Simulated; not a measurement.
# AlN: Re on a Al site

Aim: put Re on a Al site into a supercell of AlN, relax it, and see where its spin, its levels and any extra charge sit.

Computed with an electronic-structure code (DFT PBE, scalar-relativistic, plane waves, PAW, unless a step's input says otherwise).

### 1 The starting structure

The structure is hexagonal, space group P6_3/mmc (No. 194). Conventional cell: a = 3.312 Å, b = 3.312 Å, c = 4.188 Å, α = 90.00°, β = 90.00°, γ = 120.00°. Al (site symmetry -6m2) has 5 N at 1.91 to 2.09 Å as nearest neighbours. Around N (site symmetry -6m2) lie 5 Al at 1.91 to 2.09 Å.

Structure file:

```cif
data_structure
_symmetry_space_group_name_H-M 'P6_3/mmc'
_symmetry_Int_Tables_number 194
_cell_length_a 3.3121
_cell_length_b 3.3121
_cell_length_c 4.1876
_cell_angle_alpha 90.000
_cell_angle_beta 90.000
_cell_angle_gamma 120.000
_cell_volume 39.78
loop_
_atom_site_label
_atom_site_type_symbol
_atom_site_symmetry_multiplicity
_atom_site_Wyckoff_symbol
_atom_site_fract_x
_atom_site_fract_y
_atom_site_fract_z
_atom_site_occupancy
Al1 Al 2 c 0.33333 0.66667 0.25000 1
N1 N 2 d 0.33333 0.66667 0.75000 1
```

The runs take a perfect supercell of 48 atoms; the defect goes to fractional position (0.542, 0.375, 0.167).

### 2 The perfect supercell

The input, input.yaml:

```yaml
crystal:
  lattice:
    - [-4.968174, 2.868376, 4.187563]
    - [4.968174, -2.868376, 4.187563]
    - [4.968174, 8.605129, -4.187563]
  atoms:
    - { symbol: Al, position: [0.541666, 0.375, 0.166667] }
    - { symbol: Al, position: [0.041666, 0.875, 0.166667] }
    - { symbol: Al, position: [0.875, 0.208334, 0.333333] }
    - { symbol: Al, position: [0.375, 0.708334, 0.333333] }
    - { symbol: Al, position: [0.208333, 0.041667, 0.5] }
    - { symbol: Al, position: [0.708333, 0.541667, 0.5] }
    - { symbol: Al, position: [0.541666, 0.875, 0.666667] }
    - { symbol: Al, position: [0.041666, 0.375, 0.666667] }
    - { symbol: Al, position: [0.875, 0.708334, 0.833333] }
    - { symbol: Al, position: [0.375, 0.208334, 0.833333] }
    - { symbol: Al, position: [0.208333, 0.541667, 0.0] }
    - { symbol: Al, position: [0.708333, 0.041667, 0.0] }
    - { symbol: Al, position: [0.125, 0.291666, 0.166667] }
    - { symbol: Al, position: [0.625, 0.791666, 0.166667] }
    - { symbol: Al, position: [0.458334, 0.125, 0.333333] }
    - { symbol: Al, position: [0.958334, 0.625, 0.333333] }
    - { symbol: Al, position: [0.791667, 0.958333, 0.5] }
    - { symbol: Al, position: [0.291667, 0.458333, 0.5] }
    - { symbol: Al, position: [0.125, 0.791666, 0.666667] }
    - { symbol: Al, position: [0.625, 0.291666, 0.666667] }
    - { symbol: Al, position: [0.458334, 0.625, 0.833333] }
    - { symbol: Al, position: [0.958334, 0.125, 0.833333] }
    - { symbol: Al, position: [0.791667, 0.458333, 0.0] }
    - { symbol: Al, position: [0.291667, 0.958333, 0.0] }
    - { symbol: "N", position: [0.291666, 0.125, 0.166667] }
    - { symbol: "N", position: [0.791666, 0.625, 0.166667] }
    - { symbol: "N", position: [0.625, 0.958334, 0.333333] }
    - { symbol: "N", position: [0.125, 0.458334, 0.333333] }
    - { symbol: "N", position: [0.958333, 0.791667, 0.5] }
    - { symbol: "N", position: [0.458333, 0.291667, 0.5] }
    - { symbol: "N", position: [0.291666, 0.625, 0.666667] }
    - { symbol: "N", position: [0.791666, 0.125, 0.666667] }
    - { symbol: "N", position: [0.625, 0.458334, 0.833333] }
    - { symbol: "N", position: [0.125, 0.958334, 0.833333] }
    - { symbol: "N", position: [0.958333, 0.291667, 0.0] }
    - { symbol: "N", position: [0.458333, 0.791667, 0.0] }
    - { symbol: "N", position: [0.375, 0.541666, 0.166667] }
    - { symbol: "N", position: [0.875, 0.041666, 0.166667] }
    - { symbol: "N", position: [0.708334, 0.375, 0.333333] }
    - { symbol: "N", position: [0.208334, 0.875, 0.333333] }
    - { symbol: "N", position: [0.041667, 0.208333, 0.5] }
    - { symbol: "N", position: [0.541667, 0.708333, 0.5] }
    - { symbol: "N", position: [0.375, 0.041666, 0.666667] }
    - { symbol: "N", position: [0.875, 0.541666, 0.666667] }
    - { symbol: "N", position: [0.708334, 0.875, 0.833333] }
    - { symbol: "N", position: [0.208334, 0.375, 0.833333] }
    - { symbol: "N", position: [0.041667, 0.708333, 0.0] }
    - { symbol: "N", position: [0.541667, 0.208333, 0.0] }
basis:
  ecutwfc: 420
  fft_grid_basis: typed
kpoints:
  mp_grid: { grid: [2, 2, 2] }
hamiltonian:
  xc: pbe
  pseudopotentials: { kind: paw }
scf:
  occupations: { method: gaussian, width: 0.05 }
output:
  forces: true
  stress: false
  eigenvalues: true
  bader: false
  write_density: true
  volumetric_format: npy
```

Command:

```sh
$ dft run input.yaml --threads 4 --pin off --max-ram 10240MiB --backend cpu --events-out ev --progress --plain --runs-dir out
```

The log of the run (excerpt; [...] marks lines left out):

```text
Warning: the atoms were moved onto the symmetric positions of the space group found under crystal.symmetry.tolerance 1.0e-5 (fractional; no operation is sought that the atoms, as they stand in a round, miss by more than twice it, and no atom is moved by as much as it), and the run uses [...]
Warning: RAYON_NUM_THREADS=4 ignored (pool sized by the plan → 4); use --threads N
[...]
Pseudopotentials: kind: paw
Pseudopotential: Al, paw, valence charge 3, recommended cutoff 420 eV (normal), Al.paw
Pseudopotential: N, paw, valence charge 5, recommended cutoff 420 eV (normal), N.paw
Functional definition: PBE
[...]
Crystal: 48 atoms, lattice volume = 477.402 Å³
Basis set: ecut = 420 eV, 9295 PW (Γ), exchange–correlation on 96×96×150 points (8 copies of the dense FFT grid, shifted against one another)
[...]
SCF iter   1: F=—  HF=-22176.647932 eV  |F-HF|=—  |Δ(HF+E_count)|=         —  Δρ=2.41e-3  dr2=2.25e-2  ethr=1.77e-3  ⟨swp⟩=6.4  Hψ=3207  notcnv=0  defer=55
[...]
SCF iter   6: F=-22176.639448 eV  HF=-22176.639448 eV  |F-HF|=2.93e-9  |Δ(HF+E_count)|=   9.85e-8  Δρ=1.27e-6  dr2=4.50e-9  ethr=5.21e-11  ⟨swp⟩=10.6  Hψ=2478  notcnv=0
[...]
SCF converged after 6 iterations
Free energy (F): -22176.639448 eV
[...]
E sigma→0 (E₀):  -22176.639448 eV
Fermi energy:    10.629302 eV
[...]
--- Forces (eV/Å), atoms counted from 1 ---
  atom   1  Al     0.00031182    -0.00018003    -0.00000000
  atom   2  Al     0.00031182    -0.00018003     0.00000000
  atom   3  Al     0.00031182    -0.00018003     0.00000000
  atom   4  Al     0.00031182    -0.00018003     0.00000000
  atom   5  Al     0.00031182    -0.00018003    -0.00000000
  atom   6  Al     0.00031182    -0.00018003     0.00000000
  atom   7  Al     0.00031182    -0.00018003     0.00000000
  atom   8  Al     0.00031182    -0.00018003    -0.00000000
[...]
--- Band table (eV; the first three rows and the last of 5) ---
[...]
```

Run time: 3.5 s. Hardware: 4 threads of Arm Neoverse V2, shared host; peak memory 1.7 GiB.

### 3 Relaxing the defect cell


Edit input.yaml of step 2 so:

```diff
@@ -6,3 +6,3 @@
   atoms:
-    - { symbol: Al, position: [0.541666, 0.375, 0.166667] }
+    - { symbol: Re, position: [0.5326335131, 0.3658951914, 0.1667453453], spin: 0.5 }
     - { symbol: Al, position: [0.041666, 0.875, 0.166667] }
@@ -18,6 +18,6 @@
     - { symbol: Al, position: [0.708333, 0.041667, 0.0] }
-    - { symbol: Al, position: [0.125, 0.291666, 0.166667] }
-    - { symbol: Al, position: [0.625, 0.791666, 0.166667] }
-    - { symbol: Al, position: [0.458334, 0.125, 0.333333] }
-    - { symbol: Al, position: [0.958334, 0.625, 0.333333] }
+    - { symbol: Al, position: [0.1269109982, 0.2856200779, 0.1665012281] }
+    - { symbol: Al, position: [0.6247758261, 0.7859369093, 0.1649190282] }
+    - { symbol: Al, position: [0.4633449457, 0.1301186171, 0.3359923636] }
+    - { symbol: Al, position: [0.961969204, 0.6293122621, 0.3309709191] }
     - { symbol: Al, position: [0.791667, 0.958333, 0.5] }
@@ -28,6 +28,6 @@
     - { symbol: Al, position: [0.958334, 0.125, 0.833333] }
-    - { symbol: Al, position: [0.791667, 0.458333, 0.0] }
-    - { symbol: Al, position: [0.291667, 0.958333, 0.0] }
-    - { symbol: "N", position: [0.291666, 0.125, 0.166667] }
-    - { symbol: "N", position: [0.791666, 0.625, 0.166667] }
+    - { symbol: Al, position: [0.7941196862, 0.4576204843, 0.0024029161] }
+    - { symbol: Al, position: [0.2872873303, 0.9498691777, -0.0065607554] }
+    - { symbol: "N", position: [0.284371612, 0.1298889668, 0.1682157376] }
+    - { symbol: "N", position: [0.792075172, 0.6252824288, 0.1714714314] }
     - { symbol: "N", position: [0.625, 0.958334, 0.333333] }
@@ -42,5 +42,5 @@
     - { symbol: "N", position: [0.458333, 0.791667, 0.0] }
-    - { symbol: "N", position: [0.375, 0.541666, 0.166667] }
+    - { symbol: "N", position: [0.3732587537, 0.5386078442, 0.1614602063], spin: 0.5 }
     - { symbol: "N", position: [0.875, 0.041666, 0.166667] }
-    - { symbol: "N", position: [0.708334, 0.375, 0.333333] }
+    - { symbol: "N", position: [0.7010883685, 0.3680610837, 0.3322405878], spin: 0.5 }
     - { symbol: "N", position: [0.208334, 0.875, 0.333333] }
@@ -53,3 +53,5 @@
     - { symbol: "N", position: [0.041667, 0.708333, 0.0] }
-    - { symbol: "N", position: [0.541667, 0.208333, 0.0] }
+    - { symbol: "N", position: [0.5473650837, 0.2169821591, 0.0045632988], spin: 0.5 }
+magnetization:
+  spin_polarized: true
 basis:
@@ -67,5 +69,10 @@
   stress: false
-  eigenvalues: true
+  eigenvalues: false
   bader: false
-  write_density: true
+  write_density: false
   volumetric_format: npy
+  populations: true
+relax:
+  adjacent_minimum: "off"
+  max_steps: 30
+  f_tol: 0.05
```

Command:

```sh
$ dft run input.yaml --threads 4 --pin off --max-ram 10240MiB --backend cpu --events-out ev --progress --plain --runs-dir out
```

The log of the run:

```text
settings of this run that can trade accuracy for cost: output.eigenvalues: false. Do not mix this run's numbers with those of runs without the same settings; the input reference describes each key
Warning: RAYON_NUM_THREADS=4 ignored (pool sized by the plan → 4); use --threads N
Engine: dft, aarch64-unknown-linux-gnu
[... 1 set-up line as earlier in the session ...]
Pseudopotential: Re, paw, valence charge 15, recommended cutoff 420 eV (normal), Re.paw
[... 3 set-up lines as earlier in the session ...]
  parameter kappa = 0.804
  parameter beta = 0.06672455060314922
  exchange = pbe_x(kappa = kappa, mu = beta*pi^2/3)
  correlation = pbe_c(beta = beta)
Crystal: 48 atoms, lattice volume = 477.402 Å³
Basis set: ecut = 420 eV, 9295 PW (Γ), exchange–correlation on 96×96×150 points (8 copies of the dense FFT grid, shifted against one another)
Bands: 151, of which v1, the nominal top of the filled ones, is band 102 counted from 1 (101 counted from 0)
Symmetry: 1 space group operations
Space group: P1 (ITA 1), of the structure as read, at distance tolerance 7.8e-5 Å
Magnetic group: BNS 1.1 (UNI 1), of the structure as read, at distance tolerance 7.8e-5 Å
k-points: 8
Non-local potential: Re, projectors of the file, l = 0: 3, l = 1: 2, l = 2: 2, l = 3: 1
Non-local potential: Al, projectors of the file, l = 0: 2, l = 1: 2, l = 2: 1
Non-local potential: N, projectors of the file, l = 0: 2, l = 1: 2, l = 2: 1
PAW form: soft (Blöchl's): semilocal exchange-correlation on the pseudo side does not see the compensation charge
PAW one-centre angular grid: Re, 590 points (default); XC on 64 Gauss nodes
PAW one-centre angular grid: Al, 110 points (default); XC on 64 Gauss nodes
PAW one-centre angular grid: N, 110 points (default); XC on 64 Gauss nodes
Initial density: superposition of atomic densities (chi_scale 0.1, normalization cell, long waves kept (reshape's long-wave potential 0.24 eV rms))
Starting moments: Σ|m| = 2 μB on 4 of 48 sites
Initial wavefunctions: pseudopotential atomic-orbital guess
Functional: x = pbe(κ = 0.804, μ = 0.2195149727645171), c = pbe(β = 0.06672455060314922)
SCF iter   1: F=—  HF=-32509.244879 eV  |F-HF|=—  |Δ(HF+E_count)|=         —  Δρ=6.69e-2 (↑6.48e-2 ↓6.69e-2)  dr2=1.02e2  dr2_m=3.35e-1  M=0.107 μB ∫|m|=0.462 μB  β_m=0.30  ethr=3.10e-3  ⟨swp⟩=6.4  Hψ=10699  notcnv=0  defer=354
Mixer restart at iter 1: flushing history
preconditioner: auto → Kerker (q_TF=auto, 2.368 Å⁻¹)  [metal: Δε(μ)=0.031 eV  Ē_g=14.218 eV  σ=0.050 eV  W_gap=0.33  n_scr=104 (ndim 8)  ℏωp=23.8 eV  f_vac=0.000  D(μ)=3.91/eV (n_scr^D=12)]
spin=Collinear: Kerker preconditioning applied to the charge; magnetization (m = ρ↑ − ρ↓) channel mixes plain (no charge-response kernel on spin).
SCF iter   2: F=—  HF=-32498.090961 eV  |F-HF|=—  |Δ(HF+E_count)|=    1.12e1  Δρ=3.97e-2 (↑3.68e-2 ↓3.97e-2)  dr2=3.69e1  dr2_m=1.98e-1  M=0.000 μB ∫|m|=0.364 μB  β_m=0.49  ethr=3.10e-3  ⟨swp⟩=2.5  Hψ=4379  notcnv=0  defer=696
preconditioner: auto → Resta (q_TF=auto, 2.368 Å⁻¹)  ε∞=4.0  [insulator: Δε(μ)=0.211 eV  Ē_g=13.764 eV  σ=0.050 eV  W_gap=1.00  n_scr=104 (ndim 8)  ℏωp=23.8 eV  f_vac=0.000  D(μ)=0.04/eV (n_scr^D=0)  ε∞_Penn≈4.0]
spin=Collinear: Resta preconditioning applied to the charge; magnetization (m = ρ↑ − ρ↓) channel mixes plain (no charge-response kernel on spin).
SCF iter   3: F=—  HF=-32498.777766 eV  |F-HF|=—  |Δ(HF+E_count)|=   6.87e-1  Δρ=1.38e-2 (↑1.30e-2 ↓1.38e-2)  dr2=2.83e0  dr2_m=2.20e-2  M=0.000 μB ∫|m|=0.151 μB  β_m=0.69  ethr=3.10e-3  ⟨swp⟩=3.0  Hψ=4208  notcnv=0  defer=696
SCF iter   4: F=—  HF=-32499.138891 eV  |F-HF|=—  |Δ(HF+E_count)|=   3.61e-1  Δρ=2.99e-3 (↑2.99e-3 ↓2.93e-3)  dr2=1.54e-1  dr2_m=5.65e-4  M=0.000 μB ∫|m|=0.049 μB  β_m=0.78  ethr=1.39e-3  ⟨swp⟩=3.3  Hψ=4254  notcnv=0  defer=667
[... 108 lines left out ...]
    - { symbol: Al, position: [0.12495877065484473, 0.7911192216130601, 0.6666716407845718] }
    - { symbol: Al, position: [0.6249374180642198, 0.2911758206665187, 0.6666577324157601] }
    - { symbol: Al, position: [0.4578080440313422, 0.6241931907789566, 0.8327097618625519] }
    - { symbol: Al, position: [0.9579172543710945, 0.12417695898563605, 0.8327180486516371] }
    - { symbol: Al, position: [0.7917055493445924, 0.4579897938393235, -0.001087685932737753] }
    - { symbol: Al, position: [0.29047986711023, 0.9567324287657942, -0.0010631901119366183] }
    - { symbol: N, position: [0.2797346607631858, 0.11229624272805477, 0.16666147584698782] }
    - { symbol: N, position: [0.8038614608105877, 0.6364756492732047, 0.16663550202477195] }
    - { symbol: N, position: [0.625885093636658, 0.9579197032794118, 0.33432165242077116] }
    - { symbol: N, position: [0.12575973336967344, 0.45788642538909496, 0.33431675808194217] }
    - { symbol: N, position: [0.9573834575728359, 0.7917212606086432, 0.5009993640879378] }
    - { symbol: N, position: [0.458653849592056, 0.29309320116395116, 0.5009890639834506] }
    - { symbol: N, position: [0.2911505721775909, 0.6249354801513974, 0.6666171085026328] }
    - { symbol: N, position: [0.7911821957588134, 0.12497324219547867, 0.6666640248655372] }
    - { symbol: N, position: [0.623041061000785, 0.45744878546335066, 0.8322906079088452] }
    - { symbol: N, position: [0.12448764189490194, 0.9587678038937654, 0.8323384431050374] }
    - { symbol: N, position: [0.95821598791205, 0.2901952780066204, -0.001048199549745027] }
    - { symbol: N, position: [0.45828450324810033, 0.7903464858666914, -0.0010066305862992397] }
    - { symbol: N, position: [0.3656471254689803, 0.5504056445662038, 0.1666548957761172] }
    - { symbol: N, position: [0.873132996347104, 0.042963759549879244, 0.16665456443830043] }
    - { symbol: N, position: [0.7169223772457662, 0.3749234035549703, 0.34254489469833277] }
    - { symbol: N, position: [0.20932722332973863, 0.8760757709728122, 0.33597005309773875] }
    - { symbol: N, position: [0.042784495246361715, 0.20779966510461864, 0.5012318114185883] }
    - { symbol: N, position: [0.541793849884958, 0.7085916318639696, 0.5008979940011608] }
    - { symbol: N, position: [0.374788149832197, 0.040423349315649976, 0.66562250223371] }
    - { symbol: N, position: [0.8756947664974011, 0.5413585618045517, 0.6676577329602884] }
    - { symbol: N, position: [0.7082972931552864, 0.8732543133325108, 0.8320260258283699] }
    - { symbol: N, position: [0.20759023035315227, 0.37435777736774445, 0.8323848637237928] }
    - { symbol: N, position: [0.04004230841637807, 0.7067424929555111, -0.0026584802667410923] }
    - { symbol: N, position: [0.5413112990584393, 0.19922193447255113, -0.009272831414205374] }
--- Löwdin populations: 48 sites ---
  site symbol       q [e]    m [muB]
     0     Re     14.1288    -0.0001
     1     Al      1.8695    -0.0000
     2     Al      1.8860    -0.0000
     3     Al      1.8859     0.0000
     4     Al      1.8786    -0.0000
     5     Al      1.8846     0.0000
     6     Al      1.8749     0.0000
     7     Al      1.8749    -0.0000
     8     Al      1.8786    -0.0000
     9     Al      1.8846    -0.0000
    10     Al      1.8859    -0.0000
    11     Al      1.8860    -0.0000
    12     Al      1.8928     0.0014
    13     Al      1.8927    -0.0013
    14     Al      1.8915     0.0010
    15     Al      1.8915    -0.0009
    16     Al      1.8809     0.0010
    17     Al      1.8808    -0.0010
    18     Al      1.8795    -0.0000
    19     Al      1.8795     0.0000
    20     Al      1.8808     0.0010
    21     Al      1.8808    -0.0010
    22     Al      1.8915    -0.0010
    23     Al      1.8915     0.0009
    24      N      5.9853    -0.0382
    25      N      5.9854     0.0383
    26      N      6.0426    -0.0002
    27      N      6.0425     0.0002
    28      N      6.0441    -0.0007
    29      N      6.0442     0.0007
    30      N      6.0444    -0.0000
    31      N      6.0443     0.0000
    32      N      6.0442    -0.0008
    33      N      6.0442     0.0008
    34      N      6.0427     0.0002
    35      N      6.0426    -0.0002
    36      N      5.9166    -0.0000
    37      N      6.0454     0.0000
    38      N      5.9185    -0.0000
    39      N      6.0479     0.0000
    40      N      6.0473     0.0000
    41      N      6.0467     0.0000
    42      N      6.0488    -0.0000
    43      N      6.0488     0.0000
    44      N      6.0474    -0.0000
    45      N      6.0467    -0.0000
    46      N      6.0479    -0.0000
    47      N      5.9184     0.0000
  spilling = 0.009612 (of n_electrons = 204.000000)
settings of this run that can trade accuracy for cost: output.eigenvalues: false. Do not mix this run's numbers with those of runs without the same settings; the input reference describes each key
```

Run time: 2.1 min. Hardware: 4 threads of Arm Neoverse V2, shared host; peak memory 2.3 GiB.

```csv
step,energy from step 1 (eV),largest force component (eV/Å)
1,0.000,3.606
2,-1.005,1.402
3,-1.252,0.145
4,-1.256,0.031
```

[end of part 1 of 4]
